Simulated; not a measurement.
# InAsS4: from a guess to a relaxed structure, part 2 of 2

Where does this trial cell of InAsS4 go when cell and atoms are let free?

DFT PBE, scalar-relativistic, plane waves, PAW.

### 4 Relaxation on the finer mesh

The end of the coarse run is made exact in the group found at a tolerance of 0.06 Å and reduced to its primitive cell.

Contents of input.yaml:

```yaml
crystal:
  lattice:
    - [0.0, 3.8908193803, 3.8908193803]
    - [3.8908193803, 0.0, 3.8908193803]
    - [3.8908193803, 3.8908193803, 0.0]
  atoms:
    - { symbol: In, position: [0.25, 0.25, 0.25] }
    - { symbol: As, position: [0.5, 0.5, 0.5] }
    - { symbol: S, position: [0.8829329739, 0.8829329739, 0.3512010784] }
    - { symbol: S, position: [0.8829329739, 0.3512010784, 0.8829329739] }
    - { symbol: S, position: [0.8829329739, 0.8829329739, 0.8829329739] }
    - { symbol: S, position: [0.3512010784, 0.8829329739, 0.8829329739] }
basis:
  ecutwfc: 420
kpoints:
  mp_grid: { grid: [8, 8, 8] }
hamiltonian:
  xc: pbe
scf:
  occupations: { method: gaussian, width: 0.1 }
output:
  forces: true
  stress: true
  eigenvalues: true
  write_density: true
  write_potential: true
  elf: true
  volumetric_format: npy
relax:
  adjacent_minimum: "off"
  f_tol: 0.01
  max_steps: 80
  cell: { stress_tol: 0.05 }
```

Launch:

```console
$ dft run input.yaml --threads 1 --pin off --max-ram 2560MiB --backend cpu --events-out ev --progress --plain --runs-dir out
```

Standard output:

```text
Warning: RAYON_NUM_THREADS=1 ignored (pool sized by the plan → 1); use --threads N
Engine: dft, x86_64-unknown-linux-gnu
Pseudopotentials: kind: paw
Pseudopotential: In, paw, valence charge 13, recommended cutoff 420 eV (normal), In.paw
Pseudopotential: As, paw, valence charge 15, recommended cutoff 420 eV (normal), As.paw
Pseudopotential: S, paw, valence charge 6, recommended cutoff 420 eV (normal), S.paw
Functional definition: PBE
  parameter kappa = 0.804
  parameter beta = 0.06672455060314922
  exchange = pbe_x(kappa = kappa, mu = beta*pi^2/3)
  correlation = pbe_c(beta = beta)
Crystal: 6 atoms, lattice volume = 117.802 Å³
Basis set: ecut = 420 eV, 2277 PW (Γ), exchange–correlation on 80×80×80 points (8 copies of the dense FFT grid, shifted against one another)
Bands: 32, of which v1, the nominal top of the filled ones, is band 26 counted from 1 (25 counted from 0)
Symmetry: 24 space group operations
Space group: F-43m (ITA 216), of the structure as read, at distance tolerance 4.9e-5 Å
k-points: 29 of 512 (time reversal used)
Non-local potential: In, projectors of the file, l = 0: 2, l = 1: 2, l = 2: 2, l = 3: 2
Non-local potential: As, projectors of the file, l = 0: 2, l = 1: 2, l = 2: 3, l = 3: 1
Non-local potential: S, projectors of the file, l = 0: 2, l = 1: 2, l = 2: 2
PAW form: soft (Blöchl's): semilocal exchange-correlation on the pseudo side does not see the compensation charge
PAW one-centre angular grid: In, 590 points (default); XC on 64 Gauss nodes
PAW one-centre angular grid: As, 590 points (default); XC on 64 Gauss nodes
PAW one-centre angular grid: S, 110 points (default); XC on 64 Gauss nodes
Initial density: superposition of atomic densities (neutral atoms: chi_scale 0, normalization atom), corrected by the library's trained network
Initial wavefunctions: pseudopotential atomic-orbital guess
Functional: x = pbe(κ = 0.804, μ = 0.2195149727645171), c = pbe(β = 0.06672455060314922)
SCF iter   1: F=—  HF=-14057.055448 eV  |F-HF|=—  |Δ(HF+E_count)|=         —  Δρ=2.99e-3  dr2=1.48e-2  ethr=1.77e-3  ⟨swp⟩=9.2  Hψ=4154  notcnv=0
preconditioner: auto → Kerker (q_TF=auto, 2.381 Å⁻¹)  [metal: Δε(μ)=0.010 eV  Ē_g=9.442 eV  σ=0.100 eV  W_gap=0.06  n_scr=26 (ndim 8)  ℏωp=22.2 eV  f_vac=0.000  D(μ)=5.74/eV (n_scr^D=58)]
SCF iter   2: F=—  HF=-14057.050732 eV  |F-HF|=—  |Δ(HF+E_count)|=   4.72e-3  Δρ=1.66e-3  dr2=5.24e-3  ethr=2.85e-5  ⟨swp⟩=1.6  Hψ=1332  notcnv=0
SCF iter   3: F=—  HF=-14057.050396 eV  |F-HF|=—  |Δ(HF+E_count)|=   3.36e-4  Δρ=4.59e-4  dr2=3.11e-4  ethr=1.01e-5  ⟨swp⟩=2.0  Hψ=1232  notcnv=0
SCF iter   4: F=—  HF=-14057.050311 eV  |F-HF|=—  |Δ(HF+E_count)|=   8.53e-5  Δρ=2.27e-4  dr2=6.79e-5  ethr=5.99e-7  ⟨swp⟩=2.1  Hψ=1546  notcnv=0
SCF iter   5: F=—  HF=-14057.050307 eV  |F-HF|=—  |Δ(HF+E_count)|=   3.36e-6  Δρ=7.80e-5  dr2=1.23e-5  ethr=1.31e-7  ⟨swp⟩=2.0  Hψ=1612  notcnv=0
SCF iter   6: F=—  HF=-14057.050304 eV  |F-HF|=—  |Δ(HF+E_count)|=   2.86e-6  Δρ=2.86e-5  dr2=1.12e-6  ethr=2.36e-8  ⟨swp⟩=2.0  Hψ=1669  notcnv=0
SCF iter   7: F=-14057.050304 eV  HF=-14057.050304 eV  |F-HF|=8.27e-8  |Δ(HF+E_count)|=   1.81e-7  Δρ=7.30e-6  dr2=9.55e-8  ethr=1.92e-10  ⟨swp⟩=8.9  Hψ=6121  notcnv=0
SCF 1 converged in 7 iterations: F = -14057.050304 eV  dr2 = 9.55e-8
relax step   1: F+E_penalty+E_count = -14057.05030401 eV  Δ(F+E_penalty+E_count) = +0.000e0 eV  max|allowed force component| = 1.326e-1 eV/Å  Δτ_max = 0.0000 Å  P = -0.952 GPa  Ω = 117.802 Å³  (7 SCF iters, dr2 threshold 1.00e-7 eV, accepted)
Crystal: 6 atoms, lattice volume = 114.352 Å³
Basis set: ecut = 420 eV, 2229 PW (Γ), exchange–correlation on 80×80×80 points (8 copies of the dense FFT grid, shifted against one another)
Initial density: handed on by an earlier stage of this run
Initial wavefunctions: those handed on with the density
iter 1 solved again at ethr=2.36e-6 eV; its pass at ethr=3.10e-3 eV (dr2=1.23e-3 eV) is discarded
SCF iter   1: F=—  HF=-14057.077824 eV  |F-HF|=—  |Δ(HF+E_count)|=         —  Δρ=8.63e-4  dr2=1.14e-3  ethr=2.36e-6  ⟨swp⟩=2.1  Hψ=4908  notcnv=0
preconditioner: auto → Kerker (q_TF=auto, 2.392 Å⁻¹)  [metal: Δε(μ)=0.027 eV  Ē_g=9.552 eV  σ=0.100 eV  W_gap=0.15  n_scr=26 (ndim 8)  ℏωp=22.5 eV  f_vac=0.000  D(μ)=5.52/eV (n_scr^D=58)]
SCF iter   2: F=—  HF=-14057.077713 eV  |F-HF|=—  |Δ(HF+E_count)|=   1.11e-4  Δρ=5.07e-4  dr2=4.59e-4  ethr=2.20e-6  ⟨swp⟩=1.0  Hψ=928  notcnv=0
SCF iter   3: F=—  HF=-14057.077630 eV  |F-HF|=—  |Δ(HF+E_count)|=   8.24e-5  Δρ=8.01e-5  dr2=1.48e-5  ethr=8.83e-7  ⟨swp⟩=2.0  Hψ=1242  notcnv=0
SCF iter   4: F=—  HF=-14057.077629 eV  |F-HF|=—  |Δ(HF+E_count)|=   1.44e-6  Δρ=2.72e-5  dr2=8.45e-7  ethr=2.85e-8  ⟨swp⟩=2.9  Hψ=1791  notcnv=0
iter 5 did not close the SCF: its close was put off for the readings that it lacked (scf_convergence_deferred on its scf_iter line)
SCF iter   5: F=-14057.077629 eV  HF=-14057.077629 eV  |F-HF|=1.34e-7  |Δ(HF+E_count)|=   8.90e-8  Δρ=6.21e-6  dr2=7.11e-8  ethr=1.63e-9  ⟨swp⟩=2.0  Hψ=1653  notcnv=0
SCF iter   6: F=-14057.077629 eV  HF=-14057.077629 eV  |F-HF|=2.98e-9  |Δ(HF+E_count)|=   4.25e-8  Δρ=2.82e-6  dr2=9.22e-9  ethr=1.37e-10  ⟨swp⟩=5.4  Hψ=5395  notcnv=0
SCF 2 converged in 6 iterations: F = -14057.077629 eV  dr2 = 9.22e-9
relax step   2: F+E_penalty+E_count = -14057.07762888 eV  Δ(F+E_penalty+E_count) = -2.732e-2 eV  max|allowed force component| = 1.255e-1 eV/Å  Δτ_max = 0.0227 Å  P = +0.386 GPa  Ω = 114.352 Å³  energy of the carried Pulay correction = +4.008e-4 eV  (6 SCF iters, dr2 threshold 6.00e-7 eV, accepted)
Crystal: 6 atoms, lattice volume = 113.382 Å³
iter 1 solved again at ethr=2.67e-5 eV; its pass at ethr=3.10e-3 eV (dr2=1.39e-2 eV) is discarded
SCF iter   1: F=—  HF=-14057.107126 eV  |F-HF|=—  |Δ(HF+E_count)|=         —  Δρ=2.46e-3  dr2=1.50e-2  ethr=2.67e-5  ⟨swp⟩=2.0  Hψ=4460  notcnv=0
preconditioner: auto → Kerker (q_TF=auto, 2.396 Å⁻¹)  [metal: Δε(μ)=0.022 eV  Ē_g=9.538 eV  σ=0.100 eV  W_gap=0.13  n_scr=26 (ndim 8)  ℏωp=22.6 eV  f_vac=0.000  D(μ)=5.43/eV (n_scr^D=58)]
SCF iter   2: F=—  HF=-14057.106135 eV  |F-HF|=—  |Δ(HF+E_count)|=   9.92e-4  Δρ=1.45e-3  dr2=5.37e-3  ethr=2.67e-5  ⟨swp⟩=1.0  Hψ=928  notcnv=0
SCF iter   3: F=—  HF=-14057.105634 eV  |F-HF|=—  |Δ(HF+E_count)|=   5.01e-4  Δρ=1.85e-4  dr2=6.45e-5  ethr=1.03e-5  ⟨swp⟩=1.7  Hψ=1021  notcnv=0
SCF iter   4: F=—  HF=-14057.105658 eV  |F-HF|=—  |Δ(HF+E_count)|=   2.38e-5  Δρ=8.58e-5  dr2=7.79e-6  ethr=1.24e-7  ⟨swp⟩=2.0  Hψ=1667  notcnv=0
SCF iter   5: F=—  HF=-14057.105658 eV  |F-HF|=—  |Δ(HF+E_count)|=   9.67e-8  Δρ=2.09e-5  dr2=6.94e-7  ethr=1.50e-8  ⟨swp⟩=2.0  Hψ=1605  notcnv=0
SCF iter   6: F=-14057.105658 eV  HF=-14057.105658 eV  |F-HF|=6.64e-8  |Δ(HF+E_count)|=   9.49e-8  Δρ=7.83e-6  dr2=1.34e-7  ethr=1.15e-9  ⟨swp⟩=9.0  Hψ=6268  notcnv=0
SCF 3 converged in 6 iterations: F = -14057.105658 eV  dr2 = 1.34e-7
relax step   3: F+E_penalty+E_count = -14057.10565778 eV  Δ(F+E_penalty+E_count) = -2.803e-2 eV  max|allowed force component| = 4.847e-2 eV/Å  Δτ_max = 0.0532 Å  P = +0.482 GPa  Ω = 113.382 Å³  energy of the carried Pulay correction = +5.156e-4 eV  (6 SCF iters, dr2 threshold 6.00e-7 eV, accepted)
[... from here on, the SCF cycles and remarks between the steps are left out ...]
relax step   4: F+E_penalty+E_count = -14057.11329750 eV  Δ(F+E_penalty+E_count) = -7.640e-3 eV  max|allowed force component| = 2.125e-2 eV/Å  Δτ_max = 0.0286 Å  P = +0.101 GPa  Ω = 114.035 Å³  energy of the carried Pulay correction = +4.382e-4 eV  (6 SCF iters, dr2 threshold 5.81e-7 eV, accepted)
relax step   5: F+E_penalty+E_count = -14057.11570841 eV  Δ(F+E_penalty+E_count) = -2.411e-3 eV  max|allowed force component| = 9.613e-3 eV/Å  Δτ_max = 0.0238 Å  P = +0.125 GPa  Ω = 114.101 Å³  energy of the carried Pulay correction = +4.304e-4 eV  (6 SCF iters, dr2 threshold 2.82e-8 eV, accepted)
relax step   6: F+E_penalty+E_count = -14057.11713698 eV  Δ(F+E_penalty+E_count) = -1.429e-3 eV  max|allowed force component| = 9.703e-3 eV/Å  Δτ_max = 0.0211 Å  P = +0.022 GPa  Ω = 114.512 Å³  energy of the carried Pulay correction = +3.820e-4 eV  (6 SCF iters, dr2 threshold 3.90e-8 eV, accepted)
relax step   7: F+E_penalty+E_count = -14056.88925305 eV  Δ(F+E_penalty+E_count) = +2.279e-1 eV  max|allowed force component| = 6.642e-1 eV/Å  Δτ_max = 0.1952 Å  P = +2.698 GPa  Ω = 116.799 Å³  energy of the carried Pulay correction = +1.153e-4 eV  (11 SCF iters, rejected (line search))
relax step   8: F+E_penalty+E_count = -14057.11735251 eV  Δ(F+E_penalty+E_count) = -2.155e-4 eV  max|allowed force component| = 1.082e-2 eV/Å  Δτ_max = 0.0034 Å  P = -0.036 GPa  Ω = 114.667 Å³  energy of the carried Pulay correction = +3.637e-4 eV  (10 SCF iters, accepted)
relax step   9: F+E_penalty+E_count = -14057.11947533 eV  Δ(F+E_penalty+E_count) = -2.123e-3 eV  max|allowed force component| = 8.734e-3 eV/Å  Δτ_max = 0.0525 Å  P = -0.440 GPa  Ω = 116.392 Å³  energy of the carried Pulay correction = +1.624e-4 eV  (7 SCF iters, dr2 threshold 7.31e-9 eV, accepted)
relax step  10: F+E_penalty+E_count = -14057.12008967 eV  Δ(F+E_penalty+E_count) = -6.143e-4 eV  max|allowed force component| = 1.192e-2 eV/Å  Δτ_max = 0.0100 Å  P = -0.265 GPa  Ω = 115.815 Å³  energy of the carried Pulay correction = +2.293e-4 eV  (6 SCF iters, dr2 threshold 4.83e-7 eV, accepted)
relax step  11: F+E_penalty+E_count = -14057.12078425 eV  Δ(F+E_penalty+E_count) = -6.946e-4 eV  max|allowed force component| = 3.337e-3 eV/Å  Δτ_max = 0.0125 Å  P = +0.020 GPa  Ω = 115.515 Å³  energy of the carried Pulay correction = +2.644e-4 eV  (6 SCF iters, dr2 threshold 1.76e-7 eV, accepted)
Initial wavefunctions: pseudopotential atomic-orbital guess (no wavefunctions were taken with the density)
iter 1 solved again at ethr=1.40e-6 eV; its pass at ethr=3.10e-3 eV (dr2=7.26e-4 eV) is discarded
SCF iter   1: F=—  HF=-14057.120513 eV  |F-HF|=—  |Δ(HF+E_count)|=         —  Δρ=1.98e-5  dr2=1.07e-7  ethr=1.40e-6  ⟨swp⟩=2.2  Hψ=6110  notcnv=0
eigensolver tolerance schedule: the retry pair's looser diagonalisation over-reported the residual by 6782.16 of it (diagonalisation noise at an unbounded share of the residual, at the tolerance the schedule requests for it); recorded, not acted on — ethr = c·dr2/N_el stays at c = 1.0e-1
preconditioner: auto → Kerker (q_TF=auto, 2.388 Å⁻¹)  [metal: Δε(μ)=0.018 eV  Ē_g=9.538 eV  σ=0.100 eV  W_gap=0.10  n_scr=26 (ndim 8)  ℏωp=22.4 eV  f_vac=0.000  D(μ)=4.52/eV (n_scr^D=26)]
SCF iter   2: F=—  HF=-14057.120519 eV  |F-HF|=—  |Δ(HF+E_count)|=   5.63e-6  Δρ=1.04e-5  dr2=3.45e-8  ethr=2.06e-10  ⟨swp⟩=3.0  Hψ=2113  notcnv=0
SCF iter   3: F=—  HF=-14057.120519 eV  |F-HF|=—  |Δ(HF+E_count)|=   2.05e-8  Δρ=2.46e-6  dr2=3.44e-9  ethr=6.63e-11  ⟨swp⟩=2.0  Hψ=1428  notcnv=0
SCF iter   4: F=—  HF=-14057.120519 eV  |F-HF|=—  |Δ(HF+E_count)|=  2.53e-10  Δρ=8.03e-7  dr2=6.28e-10  ethr=6.61e-12  ⟨swp⟩=2.0  Hψ=1513  notcnv=0
SCF iter   5: F=—  HF=-14057.120519 eV  |F-HF|=—  |Δ(HF+E_count)|=  8.00e-11  Δρ=1.87e-7  dr2=8.13e-11  ethr=1.21e-12  ⟨swp⟩=2.1  Hψ=1660  notcnv=0
SCF iter   6: F=-14057.120519 eV  HF=-14057.120519 eV  |F-HF|=1.27e-11  |Δ(HF+E_count)|=  5.46e-12  Δρ=7.61e-8  dr2=1.01e-11  ethr=1.00e-12  ⟨swp⟩=5.7  Hψ=3801  notcnv=0
SCF 12 converged in 6 iterations: F = -14057.120519 eV  dr2 = 1.01e-11
relax step  12: F+E_penalty+E_count = -14057.12051880 eV  Δ(F+E_penalty+E_count) = +2.654e-4 eV  max|allowed force component| = 3.334e-3 eV/Å  Δτ_max = 0.0000 Å  P = +0.020 GPa  Ω = 115.515 Å³  stress off target by 1.98e-2 GPa  SCF on the basis re-selected at this cell (its energy is not comparable with the rows above)  (6 SCF iters)
basis re-selected at this cell: Δ(F+E_penalty+E_count) = +2.654e-4 eV, ΔP = -0.000 GPa vs the last step (what re-selecting the basis moved, of the pressure what is left beyond the Pulay correction that the steps carried, after the strain that the cell walked since its last selection, with what the two solves' SCF thresholds leave and, on support functions, any second-order correction that the steps lacked; it is no measure of the basis error at this ecutwfc). This SCF's stress stands 1.98e-2 GPa from its target on what of the cell is left free (relax.cell.stress_tol is 5.00e-2 GPa) and its largest allowed force component is 3.33e-3 eV/Å (relax.f_tol is 1.00e-2 eV/Å): within both
SCF converged after 6 iterations
Free energy (F): -14057.120519 eV
Harris-Foulkes:  -14057.120519 eV  (|F-HF|=1.27e-11)
Internal energy: -14057.097937 eV  (E = F + TS)
E sigma→0 (E₀):  -14057.109228 eV
Entropy (-TS):   -0.022582 eV (-3.764 meV/atom)
Fermi energy:    9.122059 eV
--- Per-component energies (eV) ---
  E_band       = -228.463808
  E_kinetic    = 757.798587
  E_local      = -3217.742386  (includes V_loc(G=0)·N_el)
  E_nonlocal   = -187.255836
  E_hartree    = 1511.547120
  E_xc         = -678.300436
  E_vxc        = -521.889297  (∫ρ·V_xc dr)
  E_paw        = -8385.329457  (= ΣΔE_a)
  E_vpaw       = -82.469183  (= ΣTr[D̂ρ^β])
  E_aug_tail   = 0.000039  (compensation charges beyond the density's cutoff)
  E_ewald      = -3857.815570
  E_smearing   = -0.022582  (= −TS)
  E_closure    = 0.000000  (closes the sum)
  Σ components = -14057.120519   (vs F -14057.120519, Δ=0.00e0)
--- Forces (eV/Å), atoms counted from 1 ---
  atom   1  In     0.00000000    -0.00000000     0.00000000
  atom   2  As     0.00000000    -0.00000000     0.00000000
  atom   3  S     -0.00333353    -0.00333353     0.00333353
  atom   4  S     -0.00333353     0.00333353    -0.00333353
  atom   5  S      0.00333353     0.00333353     0.00333353
  atom   6  S      0.00333353    -0.00333353    -0.00333353
  max |Σ_I F_I| component: 1.98e-16 eV/Å
--- Stress (GPa, compression-positive) ---
        0.019841       0.000000       0.000000
        0.000000       0.019841      -0.000000
        0.000000      -0.000000       0.019841
  P = ⅓ Tr σ = 0.0198 GPa (0.198 kbar)
--- Band table (eV; the first three rows and the last of 29) ---
  k-point 0: bands = ["-27.2533", "-27.2533", "-27.2533", "-27.2512", "-27.2512", "-6.9699", "-5.0499", "-5.0499", "-5.0499", "-5.0368", "-5.0368", "-2.6508", "-2.6508", "-2.6508", "-0.9546", "1.2404", "3.3321", "3.3321", "3.3321", "5.1501", "5.1501", "6.3690", "7.6805", "7.6805", "7.6805", "10.0474", "10.0474", "10.0474", "10.9348", "10.9348", "10.9348", "14.4214"]
  k-point 1: bands = ["-27.2533", "-27.2533", "-27.2533", "-27.2512", "-27.2512", "-6.8998", "-5.0531", "-5.0508", "-5.0508", "-5.0373", "-5.0373", "-2.9048", "-2.6617", "-2.6617", "-1.0172", "1.5185", "3.4220", "3.4220", "3.4961", "5.0418", "5.0418", "6.0543", "7.9685", "7.9685", "8.3161", "9.7137", "9.7137", "10.0554", "10.4115", "10.9052", "10.9052", "13.8254"]
  k-point 2: bands = ["-27.2533", "-27.2533", "-27.2533", "-27.2512", "-27.2512", "-6.7054", "-5.0636", "-5.0562", "-5.0562", "-5.0354", "-5.0354", "-3.4652", "-2.6871", "-2.6871", "-1.1408", "2.0947", "3.5817", "3.5817", "3.8292", "5.0016", "5.0016", "6.0348", "8.3368", "8.3368", "8.5349", "9.0997", "9.0997", "10.0748", "10.1655", "10.9866", "10.9866", "12.7285"]
  k-point 28: bands = ["-27.2533", "-27.2533", "-27.2533", "-27.2512", "-27.2512", "-6.0631", "-5.1247", "-5.0500", "-5.0463", "-5.0274", "-4.9471", "-4.4165", "-3.2234", "-2.9615", "-1.1457", "2.8662", "3.6644", "3.7222", "5.5949", "5.6075", "5.9024", "6.5659", "6.8796", "8.0673", "8.3792", "8.8199", "9.2989", "9.5885", "9.7789", "9.9120", "10.2651", "12.7339"]
--- Relaxed structure (11 steps of the walk, 10 accepted, 1 SCFs on fresh bases) ---
  F+E_penalty+E_count = -14057.12051880 eV   max|allowed force component| = 3.334e-3 eV/Å   (the final SCF, on the basis selected at the relaxed cell)
  cell:  # Å, volume = 115.5149 Å³
    - [-3.2086906350006e-32, 3.8654733302005235, 3.8654733302005235]
    - [3.8654733302005235, -2.7527152059963144e-32, 3.8654733302005235]
    - [3.8654733302005235, 3.8654733302005235, -3.676251109237193e-32]
  atoms:
    - { symbol: In, position: [0.25000000000000006, 0.25000000000000006, 0.25000000000000006] }
    - { symbol: As, position: [0.5000000000000001, 0.5000000000000001, 0.5000000000000001] }
    - { symbol: S, position: [0.8675148092074784, 0.8675148092074784, 0.3974555723775651] }
    - { symbol: S, position: [0.8675148092074784, 0.3974555723775651, 0.8675148092074783] }
    - { symbol: S, position: [0.8675148092074784, 0.8675148092074784, 0.8675148092074784] }
    - { symbol: S, position: [0.3974555723775651, 0.8675148092074784, 0.8675148092074783] }
```

Run time: 1.8 min. Hardware: 1 thread of Intel Xeon Platinum 8488C (Sapphire Rapids), shared host; peak memory 0.49 GiB.

The steps of the relaxation:

| step | E - E(step 1) (eV/cell) | largest force component (eV/Å) | pressure (GPa) | volume (Å³) |
| --- | --- | --- | --- | --- |
| 1 | 0.0000 | 0.1326 | -0.95 | 117.80 |
| 2 | -0.0273 | 0.1255 | 0.39 | 114.35 |
| 3 | -0.0554 | 0.0485 | 0.48 | 113.38 |
| 4 | -0.0630 | 0.0213 | 0.10 | 114.04 |
| 5 | -0.0654 | 0.0096 | 0.12 | 114.10 |
| 6 | -0.0668 | 0.0097 | 0.02 | 114.51 |
| 7 | 0.1611 | 0.6642 | 2.70 | 116.80 |
| 8 | -0.0670 | 0.0108 | -0.04 | 114.67 |
| 9 | -0.0692 | 0.0087 | -0.44 | 116.39 |
| 10 | -0.0698 | 0.0119 | -0.27 | 115.82 |
| 11 | -0.0705 | 0.0033 | 0.02 | 115.51 |
| 12 | -0.0702 | 0.0033 | 0.02 | 115.51 |

Step 1 is the start. Step 12 repeats the geometry before it on a plane-wave basis chosen anew for that cell, so its energy need not be comparable with the rows above. Step 7 was tried and not accepted.

Lengths and angles in the start's conventional setting:

|  | before | after | change |
| --- | --- | --- | --- |
| a (Å) | 7.782 | 7.731 | -0.7 % |
| b (Å) | 7.782 | 7.731 | -0.7 % |
| c (Å) | 7.782 | 7.731 | -0.7 % |
| volume (Å³/atom) | 19.63 | 19.25 | -1.9 % |
| shortest distance (Å) | 2.577 | 2.570 | -0.3 % |
| space group (0.01 Å) | F-43m | F-43m | same |

The run keeps the 24 symmetry operations of the start, so it could not have lowered the symmetry.

The maps below are laid out on this run's own conventional cell (a, b, c = 7.731, 7.731, 7.731 Å).

Density in a lattice plane of the grid's cell (edges 7.73 and 7.73 Å, at 0.132 of the third edge), which holds S.

Ten even steps from ' ' (0.08 e/Å³) to '@' (1.10 e/Å³):
```
..                  ..::::....      ::**@@@@##==
--                      ..        ..==@@%%==%%##
--        ......                  ..++@@++..%%%%
::      ..--==--..            ......--##@@@@@@**
        ::++##++::        ::==++==--::--==++==::
        ..--==--..      ::**@@@@@@##--......    
          ......        --%%%%..++@@++..        
..                      --##%%==%%@@==..        
::::..                  ..==##@@@@**::      ....
--::..        ..----::......::----..        ..::
::....      ::**@@@@##==..                  ..::
..        ..==@@%%==%%##--                      
          ..++@@++..%%%%--        ......        
      ......--##@@@@@@**::      ..--==--..      
  ::==++==--::--==++==::        ::++##++::      
::**@@@@@@##--......            ..--==--..      
--%%%%..++@@++..                  ......        
--##%%==%%@@==..        ..                      
..==##@@@@**::      ....::::..                  
....::----..        ..::--::..        ..----::..
```
Columns run along the first of these edges and rows up along the second, over one cell in 24 and 20 even steps from the bottom left corner. Atoms in the plane (fractional): S at (0.13, 0.13), S at (0.63, 0.63), S at (0.37, 0.37), S at (0.87, 0.87).

ELF in the same plane.

Ten even steps from '0' (0.02) to '9' (0.86):
```
511221111366664213899998
831011112245532014994169
831112222222210014882059
721122322211123323698899
311223332211379986468997
111222322112799889632332
222222221113895028841001
554221111013896149941023
666311112211589999831246
765311378874247887311356
664213899998511221111366
532014994169831011112245
210014882059831112222222
123323698899721122322211
379986468997311223332211
799889632332111222322112
895028841001222222221113
896149941023554221111013
589999831246666311112211
247887311356765311378874
```
Columns run along the first of these edges and rows up along the second, over one cell in 24 and 20 even steps from the bottom left corner. Atoms in the plane (fractional): S at (0.13, 0.13), S at (0.63, 0.63), S at (0.37, 0.37), S at (0.87, 0.87).

Both are smooth fields of the valence electrons: close to the nuclei they are not physical.

Maxima of ELF outside the ion cores: 0.87 beside S, off the lines to its neighbours, 0.8 Å from S; 0.67 in the shell around As, 0.9 Å from As.

### 5 Summary of results

This closing draws on all 2 parts. Changes of volume or cell count from the first structure of part 1.

| quantity | value |
| --- | --- |
| symmetry at the end (tolerance 0.05 Å) | space group F-43m (No. 216) |
| conventional cell | a = 7.731 Å, b = 7.731 Å, c = 7.731 Å, α = 90.00°, β = 90.00°, γ = 90.00° |
| volume | 19.25 Å³/atom |
| energy over the elements | +0.85 eV/atom |
| gap on the mesh | none (metal) |

In words: The space group F-43m (No. 216) is kept, and the volume per atom shrinks by 22.0 % from the first guess. The formation energy is positive, so the separate elements lie lower. No finished test with a distortion of lower symmetry is shown, so the end may be a saddle point.
